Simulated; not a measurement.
# AlSiH3ClF: one molecule under many settings

How do the results and run time of AlSiH3ClF respond when the settings are drawn wide?

Computed with an electronic-structure code, Gaussian basis. Level: the settings change from run to run.

## (1) The geometry

The geometry comes from an earlier relaxation with PBE0-D4/def2-TZVP; it is a stationary point, not always the lowest conformer.

7 atoms, charge 0, spin multiplicity 1.

Atoms are counted from 1 here; the program's logs count them from 0.

Bond lengths: F1–Al2 1.652 Å, Al2–Si3 2.455 Å, Al2–H5 1.578 Å, Si3–Cl4 2.073 Å, Si3–H6 1.488 Å, Si3–H7 1.488 Å. Angles: F1–Al2–Si3 116.0°, F1–Al2–H5 117.6°, Si3–Al2–H5 126.4°, Al2–Si3–Cl4 107.8°, Al2–Si3–H6 113.3°, Al2–Si3–H7 113.3°, Cl4–Si3–H6 107.3°, Cl4–Si3–H7 107.3°, H6–Si3–H7 107.5°.

## (2) SPW92/def2-TZVPD

Set apart from the defaults: charge -1, multiplicity 2, the search for lower states set to full.

File in.yaml:

```yaml
crystal:
  periodic: [false, false, false]
  atoms:
    - {symbol: F, position_ang: [-0.961144, -2.182694, 1.156215]}
    - {symbol: Al, position_ang: [-0.858840, -1.135175, -0.117422]}
    - {symbol: Si, position_ang: [0.663669, 0.768319, 0.175134]}
    - {symbol: Cl, position_ang: [0.586383, 1.912417, -1.552003]}
    - {symbol: H, position_ang: [-1.736801, -1.446193, -1.391610]}
    - {symbol: H, position_ang: [0.287236, 1.653265, 1.309982]}
    - {symbol: H, position_ang: [2.080697, 0.361962, 0.374205]}
basis:
  gaussian: {orbitals: def2-TZVPD}
total_charge: -1
magnetization: {spin_polarized: true, initial_magnetization: 1}
hamiltonian: {xc: {name: SPW92}}
scf: {lower_state_search: full}
output: {forces: true}
```

On the command line:

```console
dft run in.yaml --threads 2 --pin off --events-out ev --progress --plain --max-ram 4352MiB
```

Standard output, shortened:

```text
Functional definition: SPW92
  name "SPW92"
  cite "Dirac, Proc. Camb. Phil. Soc. 26, 376 (1930) doi:10.1017/S0305004100016108"
  cite "Slater, Phys. Rev. 81, 385 (1951) doi:10.1103/PhysRev.81.385"
  cite "Perdew & Wang, Phys. Rev. B 45, 13244 (1992) doi:10.1103/PhysRevB.45.13244"
[...]
1169 factors; their error is unknown
[...]
mean field -29650.12037234 eV, -1089.6218261100 hartree, gradient 8.9e-6 eV, S^2 0.752195; 10 other end points of the search recorded, 0 dependent functions left out
[...]
reference -29650.12043119 eV, -1089.6218282726 hartree; 29, 28 occupied and 170, 171 virtual orbitals, 1169 factors
Total energy: -29650.12043119 eV, -1089.6218282726 hartree
Atom 0 at    -0.961144    -2.182694     1.156215 Å, force    -0.087021    -0.759277     0.903196 eV/Å
Atom 1 at    -0.858840    -1.135175    -0.117422 Å, force     0.497545     1.170887    -0.675266 eV/Å
Atom 2 at     0.663669     0.768319     0.175134 Å, force    -1.160482    -1.547697    -0.082675 eV/Å
Atom 3 at     0.586383     1.912417    -1.552003 Å, force     0.140197     0.387156    -0.274405 eV/Å
Atom 4 at    -1.736801    -1.446193    -1.391610 Å, force    -0.192328    -0.092128    -0.246267 eV/Å
Atom 5 at     0.287236     1.653265     1.309982 Å, force     0.261841     0.516215     0.263157 eV/Å
Atom 6 at     2.080697     0.361962     0.374205 Å, force     0.540249     0.324844     0.112260 eV/Å
Dipole moment:     0.442891     0.578060     0.053868 e Å
```

Run time: 8 s. Hardware: 2 threads of Intel Xeon 6975P-C, shared host; peak memory 0.58 GiB.

Largest force 1.936 eV/Å, ⟨S²⟩ 0.752.

## (3) revPBE/def2-TZVPP

This run has density fitting with cc-pVTZ-jkfit, D4 dispersion, high accuracy.

Edit in.yaml of step 2 so:

```diff
@@ -11,7 +11,4 @@
 basis:
-  gaussian: {orbitals: def2-TZVPD}
-total_charge: -1
-magnetization: {spin_polarized: true, initial_magnetization: 1}
-hamiltonian: {xc: {name: SPW92}}
-scf: {lower_state_search: full}
-output: {forces: true}
+  gaussian: {orbitals: def2-TZVPP, fitting: {mean_field: cc-pVTZ-jkfit}}
+hamiltonian: {xc: {name: revPBE}, dispersion: d4}
+accuracy: high
```

Same command.

Standard output:

```text
Functional definition: revPBE
  name "revPBE"
  cite "Zhang & Yang, Phys. Rev. Lett. 80, 890 (1998) doi:10.1103/PhysRevLett.80.890"
  cite "Perdew, Burke & Ernzerhof, Phys. Rev. Lett. 77, 3865 (1996) doi:10.1103/PhysRevLett.77.3865"
  parameter kappa = 1.245
  parameter beta = 0.06672455060314922
  exchange = pbe_x(kappa = kappa, mu = beta*pi^2/3)
  correlation = pbe_c(beta = beta)
532 factors; integrals over basis functions are off by at most 1.4e0 eV
mean field evaluation 1: about -29758.1511 eV, gradient 4.5e1 eV
mean field evaluation 2: about -29739.3444 eV, gradient 1.2e2 eV
mean field evaluation 4: about -29761.6487 eV, gradient 5.5e0 eV
mean field evaluation 8: about -29761.7146 eV, gradient 2.0e-1 eV
mean field evaluation 16: about -29761.7147 eV, gradient 7.6e-6 eV
mean field -29761.71466160 eV, -1093.7228405990 hartree, gradient 3.0e-8 eV, S^2 0.000000; 0 other end points of the search recorded, 0 dependent functions left out
reference -29761.71466679 eV, -1093.7228407899 hartree; 28, 28 occupied and 171, 171 virtual orbitals, 532 factors
Total energy: -29762.09270193 eV, -1093.7367333250 hartree
```

Wall time 2.7 s (2 threads of Intel Xeon 6975P-C, shared host); peak memory 0.26 GiB.

## (4) RPA/6-31++G**

Options: multiplicity 3, atoms shaken by 0.08 Å, a grid of angular degree 47, correlated electrons set to all.

File in.yaml:

```yaml
crystal:
  periodic: [false, false, false]
  atoms:
    - {symbol: F, position_ang: [-0.772051, -2.205041, 1.123385]}
    - {symbol: Al, position_ang: [-0.763607, -1.139006, -0.208543]}
    - {symbol: Si, position_ang: [0.704118, 0.677143, 0.021165]}
    - {symbol: Cl, position_ang: [0.505887, 1.927795, -1.671120]}
    - {symbol: H, position_ang: [-1.626412, -1.520893, -1.420880]}
    - {symbol: H, position_ang: [0.381663, 1.725199, 1.380933]}
    - {symbol: H, position_ang: [1.929653, 0.176835, 0.270147]}
basis:
  gaussian: {orbitals: "6-31++G**", final_grid: {core_spheres: 20, valence_spheres: 16, degree: 47}}
magnetization: {spin_polarized: true, initial_magnetization: 2}
hamiltonian: {xc: {name: HF}}
correlation: {method: rpa, electrons: all}
```

Same command.

Standard output:

```text
Functional definition: HF
  name "HF"
  cite "Fock, Z. Phys. 61, 126 (1930) doi:10.1007/BF01340294"
  parent pbe
  exchange = exact_x
  correlation = 0
883 factors; integrals over basis functions are off by at most 1.0e-3 eV
mean field evaluation 1: about -29694.3679 eV, gradient 2.4e1 eV
mean field evaluation 2: about -29694.4262 eV, gradient 2.4e1 eV
mean field evaluation 4: about -29697.7409 eV, gradient 2.9e0 eV
mean field evaluation 8: about -29698.4908 eV, gradient 1.4e0 eV
mean field evaluation 16: about -29699.1897 eV, gradient 4.4e-1 eV
mean field evaluation 32: about -29693.5808 eV, gradient 2.4e1 eV
mean field evaluation 64: about -29699.1976 eV, gradient 6.1e-2 eV
mean field -29699.19772009 eV, -1091.4253853741 hartree, gradient 2.8e-6 eV, S^2 2.020145; 5 other end points of the search recorded, 0 dependent functions left out
reference -29699.19772009 eV, -1091.4253853741 hartree; 29, 27 occupied and 77, 79 virtual orbitals, 883 factors
Total energy: -29714.96971077 eV, -1092.0049953411 hartree
```

Run time: 3.5 s. Hardware: 2 threads of Intel Xeon 6975P-C, shared host; peak memory 0.35 GiB.

⟨S²⟩ 2.020.

## (5) MP2/def2-TZVPD

Set apart from the defaults: correlated electrons set to outside_noble_gas.

File in.yaml:

```yaml
crystal:
  periodic: [false, false, false]
  atoms:
    - {symbol: F, position_ang: [-0.961144, -2.182694, 1.156215]}
    - {symbol: Al, position_ang: [-0.858840, -1.135175, -0.117422]}
    - {symbol: Si, position_ang: [0.663669, 0.768319, 0.175134]}
    - {symbol: Cl, position_ang: [0.586383, 1.912417, -1.552003]}
    - {symbol: H, position_ang: [-1.736801, -1.446193, -1.391610]}
    - {symbol: H, position_ang: [0.287236, 1.653265, 1.309982]}
    - {symbol: H, position_ang: [2.080697, 0.361962, 0.374205]}
basis:
  gaussian: {orbitals: def2-TZVPD}
hamiltonian: {xc: {name: HF}}
correlation: {method: mp2, electrons: outside_noble_gas}
output: {forces: true}
```

Same command.

Standard output, shortened:

```text
Functional definition: HF
  name "HF"
  cite "Fock, Z. Phys. 61, 126 (1930) doi:10.1007/BF01340294"
  parent pbe
[...]
1292 factors; integrals over basis functions are off by at most 1.0e-3 eV
[...]
mean field -29707.62057286 eV, -1091.7349195040 hartree, gradient 6.0e-6 eV, S^2 0.000000; 0 other end points of the search recorded, 0 dependent functions left out
16 core orbitals not correlated: weight in the atoms' cores, before any rotation towards them, 1.000 or more for the frozen orbitals, at most 0.000 for the correlated occupied ones
reference -29707.62057286 eV, -1091.7349195040 hartree; 12, 12 occupied and 171, 171 virtual orbitals, 1292 factors
second order -17.04341869 eV of doubles, -0.00000000 eV of singles
[...]
Total energy: -29724.66399155 eV, -1092.3612535884 hartree
Atom 0 at    -0.961144    -2.182694     1.156215 Å, force    -0.012234    -0.148285     0.183788 eV/Å
Atom 1 at    -0.858840    -1.135175    -0.117422 Å, force    -0.099950     0.041798    -0.251393 eV/Å
Atom 2 at     0.663669     0.768319     0.175134 Å, force     0.140741     0.051435     0.198506 eV/Å
Atom 3 at     0.586383     1.912417    -1.552003 Å, force     0.003757     0.055581    -0.069578 eV/Å
Atom 4 at    -1.736801    -1.446193    -1.391610 Å, force     0.063157     0.036071     0.071901 eV/Å
Atom 5 at     0.287236     1.653265     1.309982 Å, force     0.031902    -0.075960    -0.108461 eV/Å
Atom 6 at     2.080697     0.361962     0.374205 Å, force    -0.127373     0.039360    -0.024764 eV/Å
Dipole moment:    -0.000336    -0.021263     0.024541 e Å
```

Run time: 6.5 s. Hardware: 2 threads of Intel Xeon 6975P-C, shared host; peak memory 0.59 GiB.

Largest force 0.274 eV/Å, dipole 0.16 D.

## (6) rPW86-PBE/def2-mTZVPP

Options: atoms shaken by 0.15 Å, a point charge of -1.00 e beside it.

File in.yaml:

```yaml
crystal:
  periodic: [false, false, false]
  atoms:
    - {symbol: F, position_ang: [-1.142859, -2.126990, 1.211944]}
    - {symbol: Al, position_ang: [-0.959349, -1.346743, -0.139706]}
    - {symbol: Si, position_ang: [0.494082, 0.942287, 0.195113]}
    - {symbol: Cl, position_ang: [0.517689, 1.861423, -1.574328]}
    - {symbol: H, position_ang: [-1.582875, -1.441624, -1.507060]}
    - {symbol: H, position_ang: [0.624906, 1.861433, 1.121104]}
    - {symbol: H, position_ang: [2.110726, 0.506532, 0.375044]}
basis:
  gaussian: {orbitals: def2-mTZVPP, point_charges: [{charge: -1.00, position_ang: [6.016, 0.372, -0.466]}]}
hamiltonian: {xc: {name: rPW86-PBE}}
output: {forces: true}
```

Same command.

Standard output, shortened:

```text
Functional definition: rPW86-PBE
  name "rPW86-PBE"
  cite "Murray, Lee & Langreth, J. Chem. Theory Comput. 5, 2754 (2009) doi:10.1021/ct900365q"
  cite "Perdew, Burke & Ernzerhof, Phys. Rev. Lett. 77, 3865 (1996) doi:10.1103/PhysRevLett.77.3865"
  parent pbe
[...]
1063 factors; their error is unknown
[...]
mean field -29796.25710427 eV, -1094.9922519533 hartree, gradient 1.4e-5 eV, S^2 0.000000; 0 other end points of the search recorded, 0 dependent functions left out
[...]
reference -29796.25722709 eV, -1094.9922564670 hartree; 28, 28 occupied and 87, 87 virtual orbitals, 1063 factors
Total energy: -29796.25722709 eV, -1094.9922564670 hartree
Atom 0 at    -1.142859    -2.126990     1.211944 Å, force    -0.684469    -2.359496     2.964401 eV/Å
Atom 1 at    -0.959349    -1.346743    -0.139706 Å, force     1.869251     4.279375    -1.571431 eV/Å
Atom 2 at     0.494082     0.942287     0.195113 Å, force     2.218765    -5.769015    -1.335822 eV/Å
Atom 3 at     0.517689     1.861423    -1.574328 Å, force    -0.325351     1.219095    -2.214923 eV/Å
Atom 4 at    -1.582875    -1.441624    -1.507060 Å, force    -0.613173    -0.650824    -1.007657 eV/Å
Atom 5 at     0.624906     1.861433     1.121104 Å, force    -0.541962     3.298813     3.474175 eV/Å
Atom 6 at     2.110726     0.506532     0.375044 Å, force    -1.922874     0.007918    -0.314501 eV/Å
Dipole moment:    -0.024140    -0.326430    -0.021434 e Å
```

Wall time 2.1 s (2 threads of Intel Xeon 6975P-C, shared host).

Largest force 6.324 eV/Å, dipole 1.58 D.

## (7) PBEsol/cc-pVDZ

This run has density fitting with cc-pVTZ-jkfit, D3(BJ) dispersion, the search for lower states set to light.

File in.yaml:

```yaml
crystal:
  periodic: [false, false, false]
  atoms:
    - {symbol: F, position_ang: [-0.961144, -2.182694, 1.156215]}
    - {symbol: Al, position_ang: [-0.858840, -1.135175, -0.117422]}
    - {symbol: Si, position_ang: [0.663669, 0.768319, 0.175134]}
    - {symbol: Cl, position_ang: [0.586383, 1.912417, -1.552003]}
    - {symbol: H, position_ang: [-1.736801, -1.446193, -1.391610]}
    - {symbol: H, position_ang: [0.287236, 1.653265, 1.309982]}
    - {symbol: H, position_ang: [2.080697, 0.361962, 0.374205]}
basis:
  gaussian: {orbitals: cc-pVDZ, fitting: {mean_field: cc-pVTZ-jkfit}}
hamiltonian: {xc: {name: PBEsol}, dispersion: d3bj}
scf: {lower_state_search: light}
```

Same command.

Standard output:

```text
Functional definition: PBEsol
  name "PBEsol"
  cite "Perdew et al., Phys. Rev. Lett. 100, 136406 (2008) doi:10.1103/PhysRevLett.100.136406"
  cite "Perdew, Burke & Ernzerhof, Phys. Rev. Lett. 77, 3865 (1996) doi:10.1103/PhysRevLett.77.3865"
  parent pbesol
  exchange = pbesol_x
  correlation = pbesol_c
532 factors; integrals over basis functions are off by at most 1.6e-1 eV
mean field evaluation 1: about -29692.5863 eV, gradient 3.7e1 eV
mean field evaluation 2: about -29678.2411 eV, gradient 1.0e2 eV
mean field evaluation 4: about -29695.1934 eV, gradient 3.4e0 eV
mean field evaluation 8: about -29695.2263 eV, gradient 5.7e-2 eV
mean field -29695.22625869 eV, -1091.2794368596 hartree, gradient 2.8e-5 eV, S^2 0.000000; 0 other end points of the search recorded, 0 dependent functions left out
reference -29695.22630286 eV, -1091.2794384830 hartree; 28, 28 occupied and 55, 55 virtual orbitals, 532 factors
Total energy: -29695.29501030 eV, -1091.2819634348 hartree
```

It took 0.55 s on 2 threads of Intel Xeon 6975P-C, shared host.

## (8) RPBE/x2c-TZVPPall

Set apart from the defaults: charge -1, multiplicity 2.

Edit in.yaml of step 7 so:

```diff
@@ -11,4 +11,6 @@
 basis:
-  gaussian: {orbitals: cc-pVDZ, fitting: {mean_field: cc-pVTZ-jkfit}}
-hamiltonian: {xc: {name: PBEsol}, dispersion: d3bj}
-scf: {lower_state_search: light}
+  gaussian: {orbitals: x2c-TZVPPall}
+total_charge: -1
+magnetization: {spin_polarized: true, initial_magnetization: 1}
+hamiltonian: {xc: {name: RPBE}}
+output: {forces: true}
```

Launched as before.

Standard output, shortened:

```text
Functional definition: RPBE
  name "RPBE"
  cite "Hammer, Hansen & Nørskov, Phys. Rev. B 59, 7413 (1999) doi:10.1103/PhysRevB.59.7413"
  cite "Perdew, Burke & Ernzerhof, Phys. Rev. Lett. 77, 3865 (1996) doi:10.1103/PhysRevLett.77.3865"
[...]
1199 factors; their error is unknown
[...]
mean field -29835.33416954 eV, -1096.4283076147 hartree, gradient 2.8e-5 eV, S^2 0.756266; 1 other end points of the search recorded, 0 dependent functions left out
[...]
reference -29835.33421523 eV, -1096.4283092938 hartree; 29, 28 occupied and 170, 171 virtual orbitals, 1199 factors
Total energy: -29835.33421523 eV, -1096.4283092938 hartree
Relativity: scalar
Atom 0 at    -0.961144    -2.182694     1.156215 Å, force    -0.159494    -1.300694     1.520021 eV/Å
Atom 1 at    -0.858840    -1.135175    -0.117422 Å, force     0.399803     1.394783    -1.179279 eV/Å
Atom 2 at     0.663669     0.768319     0.175134 Å, force    -1.046312    -1.654456     0.279681 eV/Å
Atom 3 at     0.586383     1.912417    -1.552003 Å, force     0.152949     0.770442    -0.776774 eV/Å
Atom 4 at    -1.736801    -1.446193    -1.391610 Å, force    -0.255649    -0.109819    -0.344024 eV/Å
Atom 5 at     0.287236     1.653265     1.309982 Å, force     0.301871     0.556202     0.331370 eV/Å
Atom 6 at     2.080697     0.361962     0.374205 Å, force     0.606832     0.343541     0.169005 eV/Å
Dipole moment:     0.443935     0.633336    -0.020707 e Å
```

It took 3.7 s on 2 threads of Intel Xeon 6975P-C, shared host; peak memory 0.32 GiB.

Largest force 2.007 eV/Å, ⟨S²⟩ 0.756.

## (9) PBE0-DH/def2-SVP

Set apart from the defaults: atoms shaken by 0.15 Å.

File in.yaml:

```yaml
crystal:
  periodic: [false, false, false]
  atoms:
    - {symbol: F, position_ang: [-0.940495, -2.366187, 1.170243]}
    - {symbol: Al, position_ang: [-0.949550, -1.222674, -0.209859]}
    - {symbol: Si, position_ang: [0.850858, 0.758861, -0.055728]}
    - {symbol: Cl, position_ang: [0.780584, 1.868460, -1.899288]}
    - {symbol: H, position_ang: [-1.713308, -1.547843, -1.582179]}
    - {symbol: H, position_ang: [0.089788, 1.639845, 1.361620]}
    - {symbol: H, position_ang: [2.270404, 0.386974, 0.275804]}
basis:
  gaussian: {orbitals: def2-SVP}
hamiltonian: {xc: {name: PBE0-DH}}
```

Same command.

Standard output, shortened:

```text
Functional definition: PBE0-DH
  name "PBE0-DH"
  cite "Brémond & Adamo, J. Chem. Phys. 135, 024106 (2011) doi:10.1063/1.3604569"
  cite "Perdew, Burke & Ernzerhof, Phys. Rev. Lett. 77, 3865 (1996) doi:10.1103/PhysRevLett.77.3865"
[...]
769 factors; integrals over basis functions are off by at most 1.0e-3 eV
[...]
mean field -29736.30692465 eV, -1092.7891234880 hartree, gradient 5.2e-6 eV, S^2 0.000000; 0 other end points of the search recorded, 0 dependent functions left out
16 core orbitals not correlated: weight in the atoms' cores, before any rotation towards them, 1.000 or more for the frozen orbitals, at most 0.000 for the correlated occupied ones
reference -29736.30694470 eV, -1092.7891242250 hartree; 12, 12 occupied and 55, 55 virtual orbitals, 769 factors
second order -16.21138927 eV of doubles, -0.00000000 eV of singles
Total energy: -29738.33336836 eV, -1092.8635939209 hartree
```

Run time: 1.2 s. Hardware: 2 threads of Intel Xeon 6975P-C, shared host.

## (10) MP2/def2-mTZVPP

Options: atoms shaken by 0.03 Å.

File in.yaml:

```yaml
crystal:
  periodic: [false, false, false]
  atoms:
    - {symbol: F, position_ang: [-0.944380, -2.159095, 1.154615]}
    - {symbol: Al, position_ang: [-0.858120, -1.119164, -0.100141]}
    - {symbol: Si, position_ang: [0.673081, 0.749416, 0.192095]}
    - {symbol: Cl, position_ang: [0.603498, 1.926342, -1.532486]}
    - {symbol: H, position_ang: [-1.715257, -1.478188, -1.408660]}
    - {symbol: H, position_ang: [0.269379, 1.616958, 1.305115]}
    - {symbol: H, position_ang: [2.055753, 0.353842, 0.433574]}
basis:
  gaussian: {orbitals: def2-mTZVPP}
hamiltonian: {xc: {name: HF}}
correlation: {method: mp2}
```

The command is unchanged.

Standard output:

```text
Functional definition: HF
  name "HF"
  cite "Fock, Z. Phys. 61, 126 (1930) doi:10.1007/BF01340294"
  parent pbe
  exchange = exact_x
  correlation = 0
1040 factors; integrals over basis functions are off by at most 1.4e-3 eV
mean field evaluation 1: about -29704.7083 eV, gradient 3.3e1 eV
mean field evaluation 2: about -29704.7233 eV, gradient 3.3e1 eV
mean field evaluation 4: about -29707.1031 eV, gradient 2.3e0 eV
mean field evaluation 8: about -29707.1380 eV, gradient 1.8e-1 eV
mean field -29707.13809450 eV, -1091.7171887515 hartree, gradient 4.1e-7 eV, S^2 0.000000; 0 other end points of the search recorded, 0 dependent functions left out
16 core orbitals not correlated: weight in the atoms' cores, before any rotation towards them, 1.000 or more for the frozen orbitals, at most 0.000 for the correlated occupied ones
reference -29707.13809450 eV, -1091.7171887515 hartree; 12, 12 occupied and 87, 87 virtual orbitals, 1040 factors
second order -14.39061177 eV of doubles, -0.00000000 eV of singles
Total energy: -29721.52870627 eV, -1092.2460339798 hartree
```

Run time: 0.9 s. Hardware: 2 threads of Intel Xeon 6975P-C, shared host.

## (11) All runs side by side

```
                level  charge  multiplicity              geometry  functions  energy (eV)    time
     SPW92/def2-TZVPD      -1             2               relaxed        199   -29650.120     8 s
    revPBE/def2-TZVPP       0             1               relaxed        199   -29762.093   2.7 s
        RPA/6-31++G**       0             3                shaken        106   -29714.970   3.5 s
       MP2/def2-TZVPD       0             1               relaxed        199   -29724.664   6.5 s
rPW86-PBE/def2-mTZVPP       0             1  shaken, point charge        115   -29796.257   2.1 s
       PBEsol/cc-pVDZ       0             1               relaxed         83   -29695.295  0.55 s
    RPBE/x2c-TZVPPall      -1             2               relaxed        199   -29835.334   3.7 s
     PBE0-DH/def2-SVP       0             1                shaken         83   -29738.333   1.2 s
      MP2/def2-mTZVPP       0             1                shaken        115   -29721.529   0.9 s
```

## (12) Results

| quantity | value |
| --- | --- |
| runs | 9 |
| quickest | PBEsol/cc-pVDZ, 0.55 s |
| slowest | SPW92/def2-TZVPD, 8 s |
| spread of total energies, same state and geometry | 66.8 eV |

In words: SPW92/def2-TZVPD took 15 times as long as PBEsol/cc-pVDZ. The totals spread over 67 eV; they can't be compared across methods or bases. At the PBE0-D4/def2-TZVP geometry and in the same state, other levels leave forces up to 0.27 eV/Å (MP2/def2-TZVPD), against 6.3 eV/Å where the atoms were moved.
